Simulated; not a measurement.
# RbTi4: one candidate of a structure search, part 2 of 4

The task: take a trial cell of RbTi4 to zero force and stress.

DFT PBE, scalar-relativistic, plane waves, PAW. The steps go on from the part before.

## (3) Rough relaxation on the coarse mesh

File input.yaml:

```yaml
crystal:
  lattice:
    - [3.54810854, -4.25504783, 0.0]
    - [3.54810854, 4.25504783, 0.0]
    - [0.0, 0.0, 3.23315023]
  atoms:
    - { symbol: Rb, position: [0.5, 0.5, 0.5] }
    - { symbol: Ti, position: [0.73274408, 0.26725592, 0.5] }
    - { symbol: Ti, position: [0.28355747, 0.28355747, 0.0] }
    - { symbol: Ti, position: [0.71644253, 0.71644253, 0.0] }
    - { symbol: Ti, position: [0.26725592, 0.73274408, 0.5] }
basis:
  ecutwfc: 420
kpoints:
  mp_grid: { grid: [4, 4, 6] }
hamiltonian:
  xc: pbe
scf:
  occupations: { method: gaussian, width: 0.1 }
  lower_state_search: "off"
output:
  forces: true
  stress: true
  eigenvalues: true
relax:
  adjacent_minimum: "off"
  f_tol: 0.04
  max_steps: 70
  cell: { stress_tol: 0.4 }
```

On the command line:

```console
$ dft run input.yaml --threads 1 --pin off --max-ram 2560MiB --backend cpu --events-out ev --progress --plain --runs-dir out
```

Output:

```text
Warning: RAYON_NUM_THREADS=1 ignored (pool sized by the plan → 1); use --threads N
Engine: dft, x86_64-unknown-linux-gnu
Pseudopotentials: kind: paw
Pseudopotential: Rb, paw, valence charge 9, recommended cutoff 420 eV (normal), Rb.paw
Pseudopotential: Ti, paw, valence charge 12, recommended cutoff 420 eV (normal), Ti.paw
Functional definition: PBE
  parameter kappa = 0.804
  parameter beta = 0.06672455060314922
  exchange = pbe_x(kappa = kappa, mu = beta*pi^2/3)
  correlation = pbe_c(beta = beta)
Crystal: 5 atoms, lattice volume = 97.624 Å³
Basis set: ecut = 420 eV, 1903 PW (Γ), exchange–correlation on 80×80×48 points (8 copies of the dense FFT grid, shifted against one another)
Bands: 35, of which v1, the nominal top of the filled ones, is band 29 counted from 1 (28 counted from 0)
Symmetry: 8 space group operations
Space group: Cmmm (ITA 65), of the structure as read, at distance tolerance 4.6e-5 Å
k-points: 28 of 96
Non-local potential: Rb, projectors of the file, l = 0: 3, l = 1: 2, l = 2: 2
Non-local potential: Ti, projectors of the file, l = 0: 3, l = 1: 2, l = 2: 3, l = 3: 1
PAW form: soft (Blöchl's): semilocal exchange-correlation on the pseudo side does not see the compensation charge
PAW one-centre angular grid: Rb, 110 points (default); XC on 64 Gauss nodes
PAW one-centre angular grid: Ti, 590 points (default); XC on 64 Gauss nodes
Initial density: superposition of atomic densities (neutral atoms: chi_scale 0, normalization atom), corrected by the library's trained network
Initial wavefunctions: pseudopotential atomic-orbital guess
Functional: x = pbe(κ = 0.804, μ = 0.2195149727645171), c = pbe(β = 0.06672455060314922)
SCF iter   1: F=—  HF=-13251.917390 eV  |F-HF|=—  |Δ(HF+E_count)|=         —  Δρ=5.68e-2  dr2=5.38e0  ethr=1.77e-3  ⟨swp⟩=5.7  Hψ=4128  notcnv=0
preconditioner: auto → Kerker (q_TF=auto, 2.494 Å⁻¹)  [metal: Δε(μ)=0.025 eV  Ē_g=5.963 eV  σ=0.100 eV  W_gap=0.14  n_scr=30 (ndim 8)  ℏωp=18.0 eV  f_vac=0.000  D(μ)=9.92/eV (n_scr^D=132)]
SCF iter   2: F=—  HF=-13251.162974 eV  |F-HF|=—  |Δ(HF+E_count)|=   7.54e-1  Δρ=2.57e-2  dr2=1.23e0  ethr=1.77e-3  ⟨swp⟩=2.9  Hψ=1671  notcnv=0  defer=7
SCF iter   3: F=—  HF=-13250.927871 eV  |F-HF|=—  |Δ(HF+E_count)|=   2.35e-1  Δρ=5.01e-3  dr2=3.45e-2  ethr=1.77e-3  ⟨swp⟩=2.8  Hψ=1415  notcnv=0  defer=7
SCF iter   4: F=—  HF=-13250.922066 eV  |F-HF|=—  |Δ(HF+E_count)|=   5.81e-3  Δρ=1.36e-3  dr2=2.70e-3  ethr=6.06e-5  ⟨swp⟩=2.2  Hψ=1448  notcnv=0  defer=4
SCF iter   5: F=—  HF=-13250.921717 eV  |F-HF|=—  |Δ(HF+E_count)|=   3.49e-4  Δρ=5.52e-4  dr2=3.84e-4  ethr=4.74e-6  ⟨swp⟩=2.0  Hψ=1325  notcnv=0  defer=4
SCF iter   6: F=—  HF=-13250.921641 eV  |F-HF|=—  |Δ(HF+E_count)|=   7.58e-5  Δρ=1.68e-4  dr2=5.57e-5  ethr=6.74e-7  ⟨swp⟩=2.8  Hψ=1854  notcnv=0  defer=4
SCF iter   7: F=—  HF=-13250.921634 eV  |F-HF|=—  |Δ(HF+E_count)|=   7.17e-6  Δρ=7.36e-5  dr2=5.50e-6  ethr=9.77e-8  ⟨swp⟩=2.2  Hψ=1340  notcnv=0  defer=4
SCF iter   8: F=—  HF=-13250.921633 eV  |F-HF|=—  |Δ(HF+E_count)|=   1.04e-6  Δρ=2.16e-5  dr2=5.29e-7  ethr=9.64e-9  ⟨swp⟩=3.0  Hψ=1979  notcnv=0  defer=4
SCF iter   9: F=-13250.921633 eV  HF=-13250.921633 eV  |F-HF|=1.35e-8  |Δ(HF+E_count)|=   7.36e-8  Δρ=5.91e-6  dr2=4.59e-8  ethr=1.75e-10  ⟨swp⟩=7.8  Hψ=4410  notcnv=0
SCF 1 converged in 9 iterations: F = -13250.921633 eV  dr2 = 4.59e-8
relax step   1: F+E_penalty+E_count = -13250.92163289 eV  Δ(F+E_penalty+E_count) = +0.000e0 eV  max|allowed force component| = 9.648e0 eV/Å  Δτ_max = 0.0000 Å  P = +25.567 GPa  Ω = 97.624 Å³  (9 SCF iters, dr2 threshold 1.00e-7 eV, accepted)
Crystal: 5 atoms, lattice volume = 99.934 Å³
Basis set: ecut = 420 eV, 1935 PW (Γ), exchange–correlation on 80×80×48 points (8 copies of the dense FFT grid, shifted against one another)
Initial density: handed on by an earlier stage of this run
Initial wavefunctions: those handed on with the density
SCF iter   1: F=—  HF=-13255.563906 eV  |F-HF|=—  |Δ(HF+E_count)|=         —  Δρ=3.54e-2  dr2=4.04e0  ethr=3.10e-3  ⟨swp⟩=9.5  Hψ=4887  notcnv=0
preconditioner: auto → Kerker (q_TF=auto, 2.485 Å⁻¹)  [metal: Δε(μ)=0.018 eV  Ē_g=5.243 eV  σ=0.100 eV  W_gap=0.10  n_scr=30 (ndim 8)  ℏωp=17.8 eV  f_vac=0.000  D(μ)=7.11/eV (n_scr^D=78)]
SCF iter   2: F=—  HF=-13254.997067 eV  |F-HF|=—  |Δ(HF+E_count)|=   5.67e-1  Δρ=1.99e-2  dr2=1.54e0  ethr=3.10e-3  ⟨swp⟩=2.4  Hψ=1546  notcnv=0  defer=13
SCF iter   3: F=—  HF=-13254.700005 eV  |F-HF|=—  |Δ(HF+E_count)|=   2.97e-1  Δρ=5.26e-3  dr2=1.91e-2  ethr=2.71e-3  ⟨swp⟩=2.8  Hψ=1510  notcnv=0  defer=13
SCF iter   4: F=—  HF=-13254.696424 eV  |F-HF|=—  |Δ(HF+E_count)|=   3.58e-3  Δρ=1.51e-3  dr2=5.02e-3  ethr=3.34e-5  ⟨swp⟩=2.3  Hψ=1682  notcnv=0  defer=6
SCF iter   5: F=—  HF=-13254.695581 eV  |F-HF|=—  |Δ(HF+E_count)|=   8.43e-4  Δρ=4.95e-4  dr2=7.95e-4  ethr=8.80e-6  ⟨swp⟩=2.0  Hψ=1194  notcnv=0  defer=6
SCF iter   6: F=—  HF=-13254.695426 eV  |F-HF|=—  |Δ(HF+E_count)|=   1.55e-4  Δρ=1.74e-4  dr2=5.25e-5  ethr=1.40e-6  ⟨swp⟩=2.0  Hψ=1197  notcnv=0  defer=6
SCF iter   7: F=—  HF=-13254.695339 eV  |F-HF|=—  |Δ(HF+E_count)|=   8.76e-5  Δρ=5.84e-5  dr2=4.50e-6  ethr=9.20e-8  ⟨swp⟩=2.0  Hψ=1220  notcnv=0  defer=6
SCF iter   8: F=-13254.695338 eV  HF=-13254.695338 eV  |F-HF|=4.63e-8  |Δ(HF+E_count)|=   7.75e-7  Δρ=1.50e-5  dr2=1.95e-7  ethr=8.77e-10  ⟨swp⟩=9.7  Hψ=4823  notcnv=0
the search or the solves at the SCF's close seem to have found levels that the self-consistency loop had missed (the run counts 1). By its estimate they hold under 1e-12 electrons; where the run keeps them, the occupations were computed again with them
SCF 2 converged in 8 iterations: F = -13254.695338 eV  dr2 = 1.95e-7
relax step   2: F+E_penalty+E_count = -13254.69533791 eV  Δ(F+E_penalty+E_count) = -3.774e0 eV  max|allowed force component| = 4.217e0 eV/Å  Δτ_max = 0.1946 Å  P = +6.156 GPa  Ω = 99.934 Å³  energy of the carried Pulay correction = -3.841e-4 eV  (8 SCF iters, dr2 threshold 5.00e-7 eV, accepted)
Crystal: 5 atoms, lattice volume = 93.021 Å³
Basis set: ecut = 420 eV, 1821 PW (Γ), exchange–correlation on 80×80×48 points (8 copies of the dense FFT grid, shifted against one another)
SCF iter   1: F=—  HF=-13257.919703 eV  |F-HF|=—  |Δ(HF+E_count)|=         —  Δρ=3.13e-2  dr2=2.97e0  ethr=3.10e-3  ⟨swp⟩=10.3  Hψ=4708  notcnv=0
preconditioner: auto → Kerker (q_TF=auto, 2.514 Å⁻¹)  [metal: Δε(μ)=0.020 eV  Ē_g=5.393 eV  σ=0.100 eV  W_gap=0.11  n_scr=30 (ndim 8)  ℏωp=18.5 eV  f_vac=0.000  D(μ)=6.12/eV (n_scr^D=56)]
SCF iter   2: F=—  HF=-13257.516608 eV  |F-HF|=—  |Δ(HF+E_count)|=   4.03e-1  Δρ=1.86e-2  dr2=1.31e0  ethr=3.10e-3  ⟨swp⟩=2.2  Hψ=1311  notcnv=0  defer=7
SCF iter   3: F=—  HF=-13257.243247 eV  |F-HF|=—  |Δ(HF+E_count)|=   2.73e-1  Δρ=2.88e-3  dr2=8.02e-3  ethr=2.29e-3  ⟨swp⟩=3.1  Hψ=1472  notcnv=0  defer=11
SCF iter   4: F=—  HF=-13257.243709 eV  |F-HF|=—  |Δ(HF+E_count)|=   4.62e-4  Δρ=1.04e-3  dr2=1.43e-3  ethr=1.41e-5  ⟨swp⟩=2.2  Hψ=1554  notcnv=0  defer=12
SCF iter   5: F=—  HF=-13257.243456 eV  |F-HF|=—  |Δ(HF+E_count)|=   2.53e-4  Δρ=3.28e-4  dr2=1.43e-4  ethr=2.51e-6  ⟨swp⟩=2.2  Hψ=1312  notcnv=0  defer=12
SCF iter   6: F=—  HF=-13257.243334 eV  |F-HF|=—  |Δ(HF+E_count)|=   1.22e-4  Δρ=1.21e-4  dr2=1.38e-5  ethr=2.50e-7  ⟨swp⟩=3.0  Hψ=1884  notcnv=0  defer=12
SCF iter   7: F=—  HF=-13257.243331 eV  |F-HF|=—  |Δ(HF+E_count)|=   2.87e-6  Δρ=3.97e-5  dr2=1.44e-6  ethr=2.43e-8  ⟨swp⟩=2.0  Hψ=1655  notcnv=0  defer=12
SCF iter   8: F=-13257.243331 eV  HF=-13257.243331 eV  |F-HF|=3.19e-8  |Δ(HF+E_count)|=   2.61e-7  Δρ=8.99e-6  dr2=7.47e-8  ethr=8.77e-10  ⟨swp⟩=10.0  Hψ=4657  notcnv=0
SCF 3 converged in 8 iterations: F = -13257.243331 eV  dr2 = 7.47e-8
relax step   3: F+E_penalty+E_count = -13257.24333116 eV  Δ(F+E_penalty+E_count) = -2.548e0 eV  max|allowed force component| = 2.857e0 eV/Å  Δτ_max = 0.1917 Å  P = +4.758 GPa  Ω = 93.021 Å³  energy of the carried Pulay correction = +7.931e-4 eV  (8 SCF iters, dr2 threshold 5.00e-7 eV, accepted)
[... from here on, the SCF cycles and remarks between the steps are left out ...]
relax step   4: F+E_penalty+E_count = -13258.64152498 eV  Δ(F+E_penalty+E_count) = -1.398e0 eV  max|allowed force component| = 1.633e0 eV/Å  Δτ_max = 0.1949 Å  P = +8.644 GPa  Ω = 89.956 Å³  energy of the carried Pulay correction = +1.343e-3 eV  (8 SCF iters, dr2 threshold 5.00e-7 eV, accepted)
relax step   5: F+E_penalty+E_count = -13259.59818995 eV  Δ(F+E_penalty+E_count) = -9.567e-1 eV  max|allowed force component| = 3.395e-1 eV/Å  Δτ_max = 0.1781 Å  P = +8.294 GPa  Ω = 96.400 Å³  energy of the carried Pulay correction = +2.073e-4 eV  (8 SCF iters, dr2 threshold 5.00e-7 eV, accepted)
relax step   6: F+E_penalty+E_count = -13260.09049007 eV  Δ(F+E_penalty+E_count) = -4.923e-1 eV  max|allowed force component| = 3.972e-1 eV/Å  Δτ_max = 0.0906 Å  P = +3.941 GPa  Ω = 105.334 Å³  energy of the carried Pulay correction = -1.248e-3 eV  (7 SCF iters, dr2 threshold 5.00e-7 eV, accepted)
relax step   7: F+E_penalty+E_count = -13260.31424571 eV  Δ(F+E_penalty+E_count) = -2.238e-1 eV  max|allowed force component| = 9.114e-2 eV/Å  Δτ_max = 0.0790 Å  P = +2.446 GPa  Ω = 112.789 Å³  energy of the carried Pulay correction = -2.368e-3 eV  (7 SCF iters, dr2 threshold 5.00e-7 eV, accepted)
relax step   8: F+E_penalty+E_count = -13260.42109442 eV  Δ(F+E_penalty+E_count) = -1.068e-1 eV  max|allowed force component| = 1.497e-1 eV/Å  Δτ_max = 0.0439 Å  P = +1.022 GPa  Ω = 118.925 Å³  energy of the carried Pulay correction = -3.232e-3 eV  (7 SCF iters, dr2 threshold 5.00e-7 eV, accepted)
relax step   9: F+E_penalty+E_count = -13260.47672188 eV  Δ(F+E_penalty+E_count) = -5.563e-2 eV  max|allowed force component| = 4.462e-2 eV/Å  Δτ_max = 0.0715 Å  P = -0.360 GPa  Ω = 130.513 Å³  energy of the carried Pulay correction = -4.740e-3 eV  (7 SCF iters, dr2 threshold 5.00e-7 eV, accepted)
relax step  10: F+E_penalty+E_count = -13260.48260627 eV  Δ(F+E_penalty+E_count) = -5.884e-3 eV  max|allowed force component| = 3.494e-2 eV/Å  Δτ_max = 0.0053 Å  P = +0.421 GPa  Ω = 128.765 Å³  energy of the carried Pulay correction = -4.522e-3 eV  (6 SCF iters, dr2 threshold 5.00e-7 eV, accepted)
relax step  11: F+E_penalty+E_count = -13260.48506479 eV  Δ(F+E_penalty+E_count) = -2.459e-3 eV  max|allowed force component| = 2.067e-2 eV/Å  Δτ_max = 0.0126 Å  P = +0.019 GPa  Ω = 130.733 Å³  energy of the carried Pulay correction = -4.767e-3 eV  (6 SCF iters, dr2 threshold 5.00e-7 eV, accepted)
relax step  12: F+E_penalty+E_count = -13260.54796491 eV  Δ(F+E_penalty+E_count) = -6.290e-2 eV  max|allowed force component| = 3.000e-2 eV/Å  Δτ_max = 0.0000 Å  P = +1.000 GPa  Ω = 130.733 Å³  stress off target by 1.55e0 GPa  SCF on the basis re-selected at this cell (its energy is not comparable with the rows above)  (7 SCF iters)
relax step  13: F+E_penalty+E_count = -13260.57996939 eV  Δ(F+E_penalty+E_count) = -3.200e-2 eV  max|allowed force component| = 6.747e-2 eV/Å  Δτ_max = 0.0355 Å  P = +0.616 GPa  Ω = 137.278 Å³  energy of the carried Pulay correction = -6.372e-4 eV  (7 SCF iters, dr2 threshold 5.00e-7 eV, accepted)
relax step  14: F+E_penalty+E_count = -13260.59528901 eV  Δ(F+E_penalty+E_count) = -1.532e-2 eV  max|allowed force component| = 1.015e-1 eV/Å  Δτ_max = 0.0392 Å  P = +0.151 GPa  Ω = 145.541 Å³  energy of the carried Pulay correction = -1.835e-3 eV  (8 SCF iters, dr2 threshold 5.00e-7 eV, accepted)
relax step  15: F+E_penalty+E_count = -13260.59639411 eV  Δ(F+E_penalty+E_count) = -1.105e-3 eV  max|allowed force component| = 5.753e-2 eV/Å  Δτ_max = 0.0085 Å  P = -0.178 GPa  Ω = 145.307 Å³  energy of the carried Pulay correction = -1.802e-3 eV  (6 SCF iters, dr2 threshold 5.00e-7 eV, accepted)
relax step  16: F+E_penalty+E_count = -13260.59692194 eV  Δ(F+E_penalty+E_count) = -5.278e-4 eV  max|allowed force component| = 7.263e-3 eV/Å  Δτ_max = 0.0029 Å  P = -0.014 GPa  Ω = 145.031 Å³  energy of the carried Pulay correction = -1.764e-3 eV  (6 SCF iters, dr2 threshold 2.07e-7 eV, accepted)
Basis set: ecut = 420 eV, 2807 PW (Γ), exchange–correlation on 90×90×48 points (8 copies of the dense FFT grid, shifted against one another)
iter 1 solved again at ethr=1.79e-6 eV; its pass at ethr=3.10e-3 eV (dr2=1.02e-3 eV) is discarded
SCF iter   1: F=—  HF=-13260.597698 eV  |F-HF|=—  |Δ(HF+E_count)|=         —  Δρ=3.15e-4  dr2=5.66e-6  ethr=1.79e-6  ⟨swp⟩=3.4  Hψ=6763  notcnv=0
eigensolver tolerance schedule: the retry pair's looser diagonalisation over-reported the residual by 179.34 of it (diagonalisation noise at 0.12 of the residual, at the tolerance the schedule requests for it); recorded, not acted on — ethr = c·dr2/N_el stays at c = 1.0e-1
preconditioner: auto → Kerker (q_TF=auto, 2.335 Å⁻¹)  [metal: Δε(μ)=0.012 eV  Ē_g=5.057 eV  σ=0.100 eV  W_gap=0.07  n_scr=38 (ndim 8)  ℏωp=14.8 eV  f_vac=0.000  D(μ)=10.22/eV (n_scr^D=108)]
SCF iter   2: F=—  HF=-13260.598788 eV  |F-HF|=—  |Δ(HF+E_count)|=   1.09e-3  Δρ=1.60e-4  dr2=1.67e-6  ethr=9.94e-9  ⟨swp⟩=2.6  Hψ=1820  notcnv=0
SCF iter   3: F=—  HF=-13260.599103 eV  |F-HF|=—  |Δ(HF+E_count)|=   3.15e-4  Δρ=2.97e-5  dr2=1.92e-7  ethr=2.94e-9  ⟨swp⟩=2.0  Hψ=1253  notcnv=0
SCF iter   4: F=—  HF=-13260.599113 eV  |F-HF|=—  |Δ(HF+E_count)|=   1.04e-5  Δρ=2.79e-6  dr2=1.49e-8  ethr=3.36e-10  ⟨swp⟩=2.0  Hψ=1192  notcnv=0
iter 5 did not close the SCF: its close was put off for the readings that it lacked (scf_convergence_deferred on its scf_iter line)
SCF iter   5: F=-13260.599113 eV  HF=-13260.599113 eV  |F-HF|=4.09e-10  |Δ(HF+E_count)|=   2.58e-8  Δρ=7.13e-7  dr2=1.84e-9  ethr=2.62e-11  ⟨swp⟩=2.3  Hψ=1334  notcnv=0
SCF iter   6: F=-13260.599113 eV  HF=-13260.599113 eV  |F-HF|=1.56e-10  |Δ(HF+E_count)|=  4.84e-10  Δρ=2.91e-7  dr2=3.29e-10  ethr=3.22e-12  ⟨swp⟩=3.3  Hψ=3190  notcnv=0
SCF 17 converged in 6 iterations: F = -13260.599113 eV  dr2 = 3.29e-10
relax step  17: F+E_penalty+E_count = -13260.59911332 eV  Δ(F+E_penalty+E_count) = -2.191e-3 eV  max|allowed force component| = 7.420e-3 eV/Å  Δτ_max = 0.0000 Å  P = +0.013 GPa  Ω = 145.031 Å³  stress off target by 8.34e-2 GPa  SCF on the basis re-selected at this cell (its energy is not comparable with the rows above)  (6 SCF iters)
basis re-selected at this cell: Δ(F+E_penalty+E_count) = -2.191e-3 eV, ΔP = +0.027 GPa vs the last step (what re-selecting the basis moved, of the pressure what is left beyond the Pulay correction that the steps carried, after the strain that the cell walked since its last selection, with what the two solves' SCF thresholds leave and, on support functions, any second-order correction that the steps lacked; it is no measure of the basis error at this ecutwfc). The dense FFT grid was sized anew with the basis: this SCF ran on 45×45×24 points, the steps before it on 45×45×25, so part of this shift can come from that change (see relax.cell in the input reference). This SCF's stress stands 8.34e-2 GPa from its target on what of the cell is left free (relax.cell.stress_tol is 4.00e-1 GPa) and its largest allowed force component is 7.42e-3 eV/Å (relax.f_tol is 4.00e-2 eV/Å): within both
SCF converged after 6 iterations
Free energy (F): -13260.599113 eV
Harris-Foulkes:  -13260.599113 eV  (|F-HF|=1.56e-10)
Internal energy: -13260.548006 eV  (E = F + TS)
E sigma→0 (E₀):  -13260.573560 eV
Entropy (-TS):   -0.051107 eV (-10.221 meV/atom)
Fermi energy:    7.445606 eV
--- Per-component energies (eV) ---
  E_band       = -966.042703
  E_kinetic    = 1284.094184
  E_local      = -6513.960452  (includes V_loc(G=0)·N_el)
  E_nonlocal   = 214.999690
  E_hartree    = 2698.175532
  E_xc         = -516.498808
  E_vxc        = -619.387168  (∫ρ·V_xc dr)
  E_paw        = -6813.052176  (= ΣΔE_a)
  E_vpaw       = -728.141439  (= ΣTr[D̂ρ^β])
  E_aug_tail   = 0.000479  (compensation charges beyond the density's cutoff)
  E_ewald      = -3614.306455
  E_smearing   = -0.051107  (= −TS)
  E_closure    = -0.000000  (closes the sum)
  Σ components = -13260.599113   (vs F -13260.599113, Δ=0.00e0)
--- Forces (eV/Å), atoms counted from 1 ---
  atom   1  Rb    -0.00000000     0.00000000     0.00000000
  atom   2  Ti     0.00000000    -0.00741953     0.00000000
  atom   3  Ti     0.00234045     0.00000000     0.00000000
  atom   4  Ti    -0.00234045     0.00000000     0.00000000
  atom   5  Ti     0.00000000     0.00741953     0.00000000
  max |Σ_I F_I| component: 1.73e-18 eV/Å
--- Stress (GPa, compression-positive) ---
        0.083353       0.000000       0.000000
        0.000000      -0.022974       0.000000
        0.000000       0.000000      -0.021660
  P = ⅓ Tr σ = 0.0129 GPa (0.129 kbar)
--- Band table (eV; the first three rows and the last of 28) ---
  k-point 0: bands = ["-49.1587", "-48.9968", "-48.9522", "-48.8878", "-25.8026", "-25.6190", "-25.5478", "-25.4368", "-25.4299", "-25.2693", "-25.2396", "-25.2030", "-25.1013", "-25.0701", "-25.0254", "-24.9002", "-21.1474", "-5.3781", "-5.2609", "-4.8525", "3.2009", "5.5523", "5.5753", "5.8762", "6.3792", "6.5544", "6.7167", "7.3281", "7.6124", "8.0597", "8.2678", "8.3445", "8.5720", "8.6595", "9.1187"]
  k-point 1: bands = ["-49.1404", "-48.9960", "-48.9514", "-48.9051", "-25.8027", "-25.6678", "-25.5132", "-25.5039", "-25.4987", "-25.2348", "-25.2174", "-25.1808", "-25.0604", "-25.0471", "-25.0316", "-24.9228", "-21.1241", "-5.3428", "-5.2227", "-5.1246", "3.5982", "5.8616", "5.9017", "6.1300", "6.3478", "6.4026", "6.9493", "7.3217", "7.6956", "7.7724", "7.9607", "8.4241", "8.8265", "8.8987", "9.2040"]
  k-point 2: bands = ["-49.0913", "-48.9943", "-48.9521", "-48.9497", "-25.8018", "-25.7436", "-25.6043", "-25.5990", "-25.4187", "-25.2258", "-25.1605", "-25.1556", "-25.1270", "-24.9776", "-24.9718", "-24.9680", "-21.0769", "-5.6206", "-5.2707", "-5.1444", "4.6534", "6.0804", "6.3901", "6.5972", "6.6563", "6.6982", "7.3086", "7.3728", "7.3913", "7.5537", "8.2731", "8.4420", "8.4548", "8.6601", "8.8317"]
  k-point 27: bands = ["-49.0395", "-49.0029", "-48.9935", "-48.9489", "-25.7943", "-25.7835", "-25.6470", "-25.6415", "-25.3045", "-25.2689", "-25.2214", "-25.1535", "-25.0538", "-25.0373", "-24.9422", "-24.9416", "-21.0531", "-5.8480", "-5.2379", "-5.1075", "5.7757", "5.8606", "6.3756", "6.5170", "7.0263", "7.2730", "7.4265", "7.4958", "7.6107", "7.7685", "7.9049", "8.0699", "8.2587", "8.6840", "8.8027"]
--- Relaxed structure (15 steps of the walk, 15 accepted, 2 SCFs on fresh bases) ---
  F+E_penalty+E_count = -13260.59911332 eV   max|allowed force component| = 7.420e-3 eV/Å   (the final SCF, on the basis selected at the relaxed cell)
  cell:  # Å, volume = 145.0314 Å³
    - [4.384251814958288, -4.628580632970402, 0.0]
    - [4.384251814958288, 4.628580632970402, 0.0]
    - [0.0, 0.0, 3.5734587211025577]
  atoms:
    - { symbol: Rb, position: [0.49999999999999994, 0.49999999999999994, 0.4999999999999999] }
    - { symbol: Ti, position: [0.8535217957098095, 0.14647820429019043, 0.4999999999999999] }
    - { symbol: Ti, position: [0.15236348567708882, 0.15236348567708882, 0.0] }
    - { symbol: Ti, position: [0.8476365143229112, 0.8476365143229112, 0.0] }
    - { symbol: Ti, position: [0.14647820429019043, 0.8535217957098095, 0.4999999999999999] }
```

Wall time 2.9 min (1 thread of Intel Xeon at 2.70GHz, shared host); peak memory 0.47 GiB.

Step by step:

```csv
step,E - E(step 1) (eV/cell),largest force component (eV/Å),pressure (GPa),volume (Å³)
1,0.0000,9.6477,25.57,97.62
2,-3.7737,4.2169,6.16,99.93
3,-6.3217,2.8568,4.76,93.02
4,-7.7199,1.6334,8.64,89.96
5,-8.6766,0.3395,8.29,96.40
6,-9.1689,0.3972,3.94,105.33
7,-9.3926,0.0911,2.45,112.79
8,-9.4995,0.1497,1.02,118.92
9,-9.5551,0.0446,-0.36,130.51
10,-9.5610,0.0349,0.42,128.77
11,-9.5634,0.0207,0.02,130.73
12,-9.6263,0.0300,1.00,130.73
13,-9.6583,0.0675,0.62,137.28
14,-9.6737,0.1015,0.15,145.54
15,-9.6748,0.0575,-0.18,145.31
16,-9.6753,0.0073,-0.01,145.03
17,-9.6775,0.0074,0.01,145.03
```

Step 1 is the start. Steps 12, 17 each repeat the geometry before them on a plane-wave basis chosen anew, so the energy can jump there without any move.

Lengths and angles in the start's conventional setting:

|  | before | after | change |
| --- | --- | --- | --- |
| a (Å) | 7.096 | 8.769 | +23.6 % |
| b (Å) | 8.510 | 9.257 | +8.8 % |
| c (Å) | 3.233 | 3.573 | +10.5 % |
| volume (Å³/atom) | 19.52 | 29.01 | +48.6 % |
| shortest distance (Å) | 1.981 | 2.611 | +31.8 % |
| space group (0.01 Å) | Cmmm | Cmmm | same |

The run keeps the 8 symmetry operations of the start, so it could not have lowered the symmetry.

[end of part 2 of 4]
